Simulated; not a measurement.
# AlGaH (quartet): correlated methods under varied settings at distance Al1–H3 = 4.347 Å

What do other methods and options give for AlGaH (quartet) at this geometry, and how long do they take?

Computed with an electronic-structure code, Gaussian basis. Level: the settings change from run to run.

32 further runs of the same task are left out: 25 that didn't finish, 7 set aside as unsound or not needed.

### Step 1. What is computed

The geometry derives from a PBE0/def2-TZVP stationary point (not a proven minimum). One bond is set to the value named and the two fragments are kept rigid. No spin-orbit coupling is included. The filled d shell of Ga may be among the frozen orbitals whatever the setting's name suggests; the logs give the count.

3 atoms, charge 0, spin multiplicity 4.

Atoms are counted from 1 here; the program's logs count them from 0.

Bond lengths: Al1–Ga2 2.344 Å.

### Step 2. MRCISD+Q(3,6)/6-31G

Input file in.yaml:

```yaml
crystal:
  periodic: [false, false, false]
  atoms:
    - {symbol: Al, position_ang: [0.000000, 0.000000, -0.667800]}
    - {symbol: Ga, position_ang: [0.000000, 0.000000, -3.011400]}
    - {symbol: H, position_ang: [0.000000, 0.000000, 3.679200]}
basis:
  gaussian: {orbitals: 6-31G}
magnetization: {spin_polarized: false, initial_magnetization: 3}
correlation: {method: fic_mrcisd_q, electrons: outside_noble_gas, active_space: {window: {electrons: 3, orbitals: 6}}}
```

Started as:

```
$ dft run in.yaml --threads 1 --pin off --events-out ev --progress --plain --max-ram 2393MiB
```

The log of the run, shortened:

```text
Functional definition: HF
  name "HF"
  cite "Fock, Z. Phys. 61, 126 (1930) doi:10.1007/BF01340294"
  parent pbe
[...]
423 factors; integrals over basis functions are off by at most 1.6e-4 eV
[...]
mean field -58919.37882233 eV, -2165.2472347313 hartree, gradient 2.1e-6 eV, S^2 3.750000; 14 other end points of the search recorded, 0 dependent functions left out
reference -58919.37882233 eV, -2165.2472347313 hartree; 24, 21 occupied and 20, 23 virtual orbitals, 423 factors
state -58919.59612701 eV, -2165.2552205310 hartree
contracted CI cycle   1: correlation 0.00000000 eV, 0.0000000000 hartree, residual 6.76e0 eV
contracted CI cycle   2: correlation -1.79954767 eV, -0.0661321572 hartree, residual 2.01e0 eV
contracted CI cycle   3: correlation -1.97543005 eV, -0.0725957154 hartree, residual 7.71e-1 eV
contracted CI cycle   4: correlation -2.00278867 eV, -0.0736011260 hartree, residual 3.07e-1 eV
contracted CI cycle   5: correlation -2.00684835 eV, -0.0737503164 hartree, residual 1.31e-1 eV
contracted CI cycle   6: correlation -2.00750845 eV, -0.0737745747 hartree, residual 5.76e-2 eV
contracted CI cycle   7: correlation -2.00762091 eV, -0.0737787078 hartree, residual 1.92e-2 eV
contracted CI cycle   8: correlation -2.00763432 eV, -0.0737792003 hartree, residual 6.45e-3 eV
contracted CI cycle   9: correlation -2.00763591 eV, -0.0737792587 hartree, residual 2.27e-3 eV
contracted CI cycle  10: correlation -2.00763608 eV, -0.0737792652 hartree, residual 8.52e-4 eV
contracted CI cycle  11: correlation -2.00763611 eV, -0.0737792663 hartree, residual 4.27e-4 eV
state -58919.59612701 eV, -2165.2552205310 hartree; corrected -58921.86114739 eV, -2165.3384584946 hartree
WARN: 1 active orbitals are nearly empty or full. The corrections depend on them more than the energy does, and are more stable in an active space without them
Total energy: -58921.86114739 eV, -2165.3384584946 hartree
```

Wall time 43 s (1 thread of Intel Xeon at 2.50GHz, shared host).

From the report: 8 determinants; active occupations 1.00, 0.97, 0.97, 0.03, 0.03, 0.00. The report marks this result as in doubt.

### Step 3. CCSD(T) on ROHF/def2-mTZVP

Input file in.yaml:

```yaml
crystal:
  periodic: [false, false, false]
  atoms:
    - {symbol: Al, position_ang: [0.000000, 0.000000, -0.667800]}
    - {symbol: Ga, position_ang: [0.000000, 0.000000, -3.011400]}
    - {symbol: H, position_ang: [0.000000, 0.000000, 3.679200]}
basis:
  gaussian: {orbitals: def2-mTZVP}
magnetization: {spin_polarized: false, initial_magnetization: 3}
correlation: {method: ccsd_t, electrons: outside_noble_gas}
scf: {lower_state_search: off}
```

The command is unchanged.

The log of the run, shortened:

```text
Functional definition: HF
  name "HF"
  cite "Fock, Z. Phys. 61, 126 (1930) doi:10.1007/BF01340294"
  parent pbe
[...]
558 factors; integrals over basis functions are off by at most 6.9e-4 eV
[...]
mean field -58928.94289363 eV, -2165.5987078689 hartree, gradient 9.1e-6 eV, S^2 3.750000; 0 other end points of the search recorded, 0 dependent functions left out
19 core orbitals not correlated: weight in the atoms' cores, before any rotation towards them, 0.999 or more for the frozen orbitals, at most 0.000 for the correlated occupied ones
reference -58928.94289363 eV, -2165.5987078689 hartree; 5, 2 occupied and 37, 40 virtual orbitals, 558 factors
second order -2.40777822 eV of doubles, -0.04441779 eV of singles
cycle   1  -2.85960222 eV  change   -4.1e-1 eV  update   7.9e-2
[...]
cycle  14  -3.06017746 eV  change    2.8e-7 eV  update   7.9e-6
perturbative correction -0.17570353 eV, -0.0064569856 hartree
Total energy: -58932.17877462 eV, -2165.7176243019 hartree
Checks for a lower state left out: stability, starts, cluster_reference, orbital_swaps, neighbouring_geometries, increment
```

It took 3.6 s on 1 thread of Intel Xeon at 2.50GHz, shared host.

From the report: correlation -3.2359 eV; T1 0.026; largest double amplitude 0.14.

### Step 4. MP2 on UHF/6-31G

Input file in.yaml:

```yaml
crystal:
  periodic: [false, false, false]
  atoms:
    - {symbol: Al, position_ang: [0.000000, 0.000000, -0.667800]}
    - {symbol: Ga, position_ang: [0.000000, 0.000000, -3.011400]}
    - {symbol: H, position_ang: [0.000000, 0.000000, 3.679200]}
basis:
  gaussian: {orbitals: 6-31G}
magnetization: {spin_polarized: true, initial_magnetization: 3}
correlation: {method: mp2, electrons: all}
accuracy: high
```

Same command.

The log of the run, shortened:

```text
Functional definition: HF
  name "HF"
  cite "Fock, Z. Phys. 61, 126 (1930) doi:10.1007/BF01340294"
  parent pbe
[...]
728 factors; integrals over basis functions are off by at most 4.1e-9 eV
[...]
mean field -58919.52970174 eV, -2165.2527794475 hartree, gradient 5.8e-8 eV, S^2 4.183349; 32 other end points of the search recorded, 0 dependent functions left out
reference -58919.52970174 eV, -2165.2527794475 hartree; 24, 21 occupied and 20, 23 virtual orbitals, 728 factors
second order -7.33563204 eV of doubles, -0.00000000 eV of singles
Total energy: -58926.86533379 eV, -2165.5223589528 hartree
```

Wall time 43 s (1 thread of Intel Xeon at 2.50GHz, shared host).

From the report: ⟨S²⟩ of the determinant 4.183 (pure quartet: 3.75).

### Step 5. CCSDT(Q) on ROHF/6-31G

Changes to in.yaml since step 4:

```diff
@@ -8,4 +8,4 @@
   gaussian: {orbitals: 6-31G}
-magnetization: {spin_polarized: true, initial_magnetization: 3}
-correlation: {method: mp2, electrons: all}
+magnetization: {spin_polarized: false, initial_magnetization: 3}
+correlation: {method: ccsdt_q, electrons: outside_noble_gas}
 accuracy: high
```

Same command.

The log of the run, shortened:

```text
Functional definition: HF
  name "HF"
  cite "Fock, Z. Phys. 61, 126 (1930) doi:10.1007/BF01340294"
  parent pbe
[...]
728 factors; integrals over basis functions are off by at most 4.1e-9 eV
[...]
mean field -58919.37897692 eV, -2165.2472404123 hartree, gradient 2.4e-8 eV, S^2 3.750000; 17 other end points of the search recorded, 0 dependent functions left out
[...]
determinant -58919.37897692 eV, -2165.2472404123 hartree, with singles and doubles -58921.66608609 eV, -2165.3312901239 hartree
determinant -58919.33976022 eV, -2165.2457992254 hartree, with singles and doubles -58921.33670009 eV, -2165.3191854119 hartree
determinant -58917.38393883 eV, -2165.1739241148 hartree, with singles and doubles -58919.32536189 eV, -2165.2452700962 hartree
determinant -58917.08370606 eV, -2165.1628907639 hartree, with singles and doubles -58919.03219189 eV, -2165.2344962975 hartree
[...]
determinant -58916.37498561 eV, -2165.1368457679 hartree, with singles and doubles -58918.84047404 eV, -2165.2274507964 hartree
determinant -58919.37897692 eV, -2165.2472404123 hartree, with singles and doubles -58921.67057506 eV, -2165.3314550908 hartree
determinant -58919.33976022 eV, -2165.2457992254 hartree, with singles and doubles -58921.34049696 eV, -2165.3193249443 hartree
19 core orbitals not correlated: weight in the atoms' cores, before any rotation towards them, 0.998 or more for the frozen orbitals, at most 0.001 for the correlated occupied ones
reference -58919.37897692 eV, -2165.2472404123 hartree; 5, 2 occupied and 20, 23 virtual orbitals, 728 factors
second order -1.67187484 eV of doubles, -0.02823391 eV of singles
cycle   1  -2.07673452 eV  change   -3.8e-1 eV  update   9.0e-2
[...]
cycle  39  -2.40652566 eV  change  -2.7e-10 eV  update  5.7e-10
perturbative correction -0.00984710 eV, -0.0003618741 hartree
Total energy: -58921.79534968 eV, -2165.3360404733 hartree
```

It took 76 s on 1 thread of Intel Xeon at 2.50GHz, shared host.

From the report: correlation -2.4164 eV; T1 0.026; largest double amplitude 0.17.

### Step 6. CISD/6-31G

Changes to in.yaml since step 5:

```diff
@@ -9,3 +9,3 @@
 magnetization: {spin_polarized: false, initial_magnetization: 3}
-correlation: {method: ccsdt_q, electrons: outside_noble_gas}
+correlation: {active_space: {ras: {orbitals: [2, 3, 20], electrons: 7, max_holes: 2, max_particles: 2}, fixed_orbitals: true}}
 accuracy: high
```

Same command.

The log of the run:

```text
Functional definition: HF
  name "HF"
  cite "Fock, Z. Phys. 61, 126 (1930) doi:10.1007/BF01340294"
  parent pbe
  exchange = exact_x
  correlation = 0
728 factors; integrals over basis functions are off by at most 4.1e-9 eV
mean field evaluation 1: about -58918.9616 eV, gradient 5.3e0 eV
mean field evaluation 2: about -58918.9945 eV, gradient 5.4e0 eV
mean field evaluation 4: about -58919.3285 eV, gradient 1.8e0 eV
mean field evaluation 8: about -58919.3786 eV, gradient 1.4e-1 eV
mean field evaluation 16: about -58919.3790 eV, gradient 2.4e-8 eV
mean field evaluation 32: about -58919.3424 eV, gradient 1.9e-1 eV
mean field evaluation 64: about -58919.3624 eV, gradient 6.7e-2 eV
mean field evaluation 96: about -58919.3398 eV, gradient 2.4e-3 eV
mean field -58919.37897692 eV, -2165.2472404123 hartree, gradient 2.4e-8 eV, S^2 3.750000; 11 other end points of the search recorded, 0 dependent functions left out
reference -58919.37897692 eV, -2165.2472404123 hartree; 24, 21 occupied and 20, 23 virtual orbitals, 728 factors
state -58921.58526694 eV, -2165.3283200752 hartree
Total energy: -58921.58526694 eV, -2165.3283200752 hartree
```

Run time: 19 s. Hardware: 1 thread of Intel Xeon at 2.50GHz, shared host.

From the report: 6,198 determinants.

### Step 7. HF/cc-pVDZ

Input file in.yaml:

```yaml
crystal:
  periodic: [false, false, false]
  atoms:
    - {symbol: Al, position_ang: [0.000000, 0.000000, -0.667800]}
    - {symbol: Ga, position_ang: [0.000000, 0.000000, -3.011400]}
    - {symbol: H, position_ang: [0.000000, 0.000000, 3.679200]}
basis:
  gaussian: {orbitals: cc-pVDZ}
magnetization: {spin_polarized: true, initial_magnetization: 3}
hamiltonian: {xc: hf}
accuracy: high
output: {forces: true, orbitals: {seedname: orbitals}}
```

Same command.

The log of the run, shortened:

```text
Functional definition: HF
  name "HF"
  cite "Fock, Z. Phys. 61, 126 (1930) doi:10.1007/BF01340294"
  parent pbe
[...]
944 factors; integrals over basis functions are off by at most 8.6e-9 eV
[...]
mean field -58928.35998725 eV, -2165.5772864542 hartree, gradient 2.5e-8 eV, S^2 4.076071; 9 other end points of the search recorded, 0 dependent functions left out
[...]
reference -58928.35998725 eV, -2165.5772864542 hartree; 24, 21 occupied and 26, 29 virtual orbitals, 944 factors
WARN: the results are in doubt because the forces break the atoms' symmetry
Total energy: -58928.35998725 eV, -2165.5772864542 hartree
Atom 0 at     0.000000     0.000000    -0.667800 Å, force     0.002606     0.000000     1.289073 eV/Å
Atom 1 at     0.000000     0.000000    -3.011400 Å, force    -0.001693    -0.000000    -1.286311 eV/Å
Atom 2 at     0.000000     0.000000     3.679200 Å, force    -0.000913     0.000000    -0.002762 eV/Å
Dipole moment:    -0.153431    -0.000000    -0.007095 e Å
In doubt: the forces break the atoms' symmetry
```

Wall time 43 s (1 thread of Intel Xeon at 2.50GHz, shared host).

From the report: ⟨S²⟩ of the determinant 4.076 (pure quartet: 3.75). The program marks this result as in doubt; its last lines say why.

### Step 8. CASCI(5,4)/6-31G

Input file in.yaml:

```yaml
crystal:
  periodic: [false, false, false]
  atoms:
    - {symbol: Al, position_ang: [0.000000, 0.000000, -0.667800]}
    - {symbol: Ga, position_ang: [0.000000, 0.000000, -3.011400]}
    - {symbol: H, position_ang: [0.000000, 0.000000, 3.679200]}
basis:
  gaussian: {orbitals: 6-31G}
magnetization: {spin_polarized: false, initial_magnetization: 3}
hamiltonian: {pseudopotentials: {relativity: scalar}}
correlation: {active_space: {window: {electrons: 5, orbitals: 4}, fixed_orbitals: true}}
```

The command is unchanged.

The log of the run:

```text
Functional definition: HF
  name "HF"
  cite "Fock, Z. Phys. 61, 126 (1930) doi:10.1007/BF01340294"
  parent pbe
  exchange = exact_x
  correlation = 0
425 factors; integrals over basis functions are off by at most 1.6e-4 eV
mean field evaluation 1: about -59344.2420 eV, gradient 6.4e0 eV
mean field evaluation 2: about -59344.2632 eV, gradient 6.4e0 eV
mean field evaluation 4: about -59344.5802 eV, gradient 1.9e0 eV
mean field evaluation 8: about -59344.6402 eV, gradient 1.8e-3 eV
mean field evaluation 16: about -59344.6071 eV, gradient 1.9e-1 eV
mean field evaluation 32: about -59344.6393 eV, gradient 3.1e-1 eV
mean field evaluation 64: about -59344.6092 eV, gradient 1.3e0 eV
mean field evaluation 96: about -59344.1486 eV, gradient 6.9e0 eV
mean field -59344.64020966 eV, -2180.8753024632 hartree, gradient 2.4e-6 eV, S^2 3.750000; 11 other end points of the search recorded, 0 dependent functions left out
reference -59344.64020966 eV, -2180.8753024632 hartree; 24, 21 occupied and 20, 23 virtual orbitals, 425 factors
state -59344.64020966 eV, -2180.8753024632 hartree
Total energy: -59344.64020966 eV, -2180.8753024632 hartree
Relativity: scalar
```

It took 15 s on 1 thread of Intel Xeon at 2.50GHz, shared host.

From the report: 2 determinants; active occupations 2.00, 1.00, 1.00, 1.00. With so small a space the active step adds no correlation: the energy is the mean field's.

### Step 9. CASSCF(3,7)/STO-3G

Input file in.yaml:

```yaml
crystal:
  periodic: [false, false, false]
  atoms:
    - {symbol: Al, position_ang: [0.000000, 0.000000, -0.667800]}
    - {symbol: Ga, position_ang: [0.000000, 0.000000, -3.011400]}
    - {symbol: H, position_ang: [0.000000, 0.000000, 3.679200]}
basis:
  gaussian: {orbitals: STO-3G}
magnetization: {spin_polarized: false, initial_magnetization: 3}
correlation: {active_space: {window: {electrons: 3, orbitals: 7}}}
scf: {lower_state_search: off}
output: {forces: true}
```

The command is unchanged.

The log of the run, shortened:

```text
Functional definition: HF
  name "HF"
  cite "Fock, Z. Phys. 61, 126 (1930) doi:10.1007/BF01340294"
  parent pbe
[...]
271 factors; integrals over basis functions are off by at most 1.6e-4 eV
[...]
mean field -58238.69363174 eV, -2140.2325153622 hartree, gradient 8.6e-7 eV, S^2 3.750000; 0 other end points of the search recorded, 0 dependent functions left out
reference -58238.69363174 eV, -2140.2325153622 hartree; 24, 21 occupied and 4, 7 virtual orbitals, 271 factors
state -58238.70703679 eV, -2140.2330079888 hartree
[...]
Total energy: -58238.70703679 eV, -2140.2330079888 hartree
Atom 0 at     0.000000     0.000000    -0.667800 Å, force    -0.000000    -0.000000     2.355324 eV/Å
Atom 1 at     0.000000     0.000000    -3.011400 Å, force     0.000000     0.000000    -1.708686 eV/Å
Atom 2 at     0.000000     0.000000     3.679200 Å, force     0.000000     0.000000    -0.646638 eV/Å
Dipole moment:     0.000000    -0.000000     0.044599 e Å
Checks for a lower state left out: stability, starts, cluster_reference, orbital_swaps, neighbouring_geometries, increment
```

It took 2.1 s on 1 thread of Intel Xeon at 2.50GHz, shared host.

From the report: 35 determinants; active occupations 1.00, 1.00, 1.00, 0.00, 0.00, 0.00, 0.00.

### Step 10. The runs in one table

Where basis and cores are those of an earlier UCCSDT(Q)/6-31G run (-58921.7935 eV), and the state is the same kind, the miss against it is given. † marks a result that the program doubts.

```
                            level         correlated  functions  energy (eV)  from UCCSDT(Q) (meV)   time
            MRCISD+Q(3,6)/6-31G †  outside noble gas         44  -58921.8611                 -67.6   43 s
       CCSD(T) on ROHF/def2-mTZVP  outside noble gas         61  -58932.1788                        3.6 s
                 MP2 on UHF/6-31G                all         44  -58926.8653                         43 s
           CCSDT(Q) on ROHF/6-31G  outside noble gas         44  -58921.7953                  -1.8   76 s
                       CISD/6-31G  outside noble gas         44  -58921.5853                 208.3   19 s
                     HF/cc-pVDZ †                            50  -58928.3600                         43 s
CASCI(5,4)/6-31G (relativity set)                            44  -59344.6402                         15 s
               CASSCF(3,7)/STO-3G                            28  -58238.7070                        2.1 s
```

### Step 11. Outcome

| quantity | value |
| --- | --- |
| runs | 8 |
| quickest | CASSCF(3,7)/STO-3G, 2.1 s |
| slowest | CCSDT(Q) on ROHF/6-31G, 76 s |

**Reading.** Total energies in different bases, with other cores or another treatment of relativity can't be set against each other. CCSDT(Q) on ROHF/6-31G took 35 times as long as CASSCF(3,7)/STO-3G; the jobs differ in more than the method. Among the correlated runs with a miss given, it spans -68 to +208 meV.
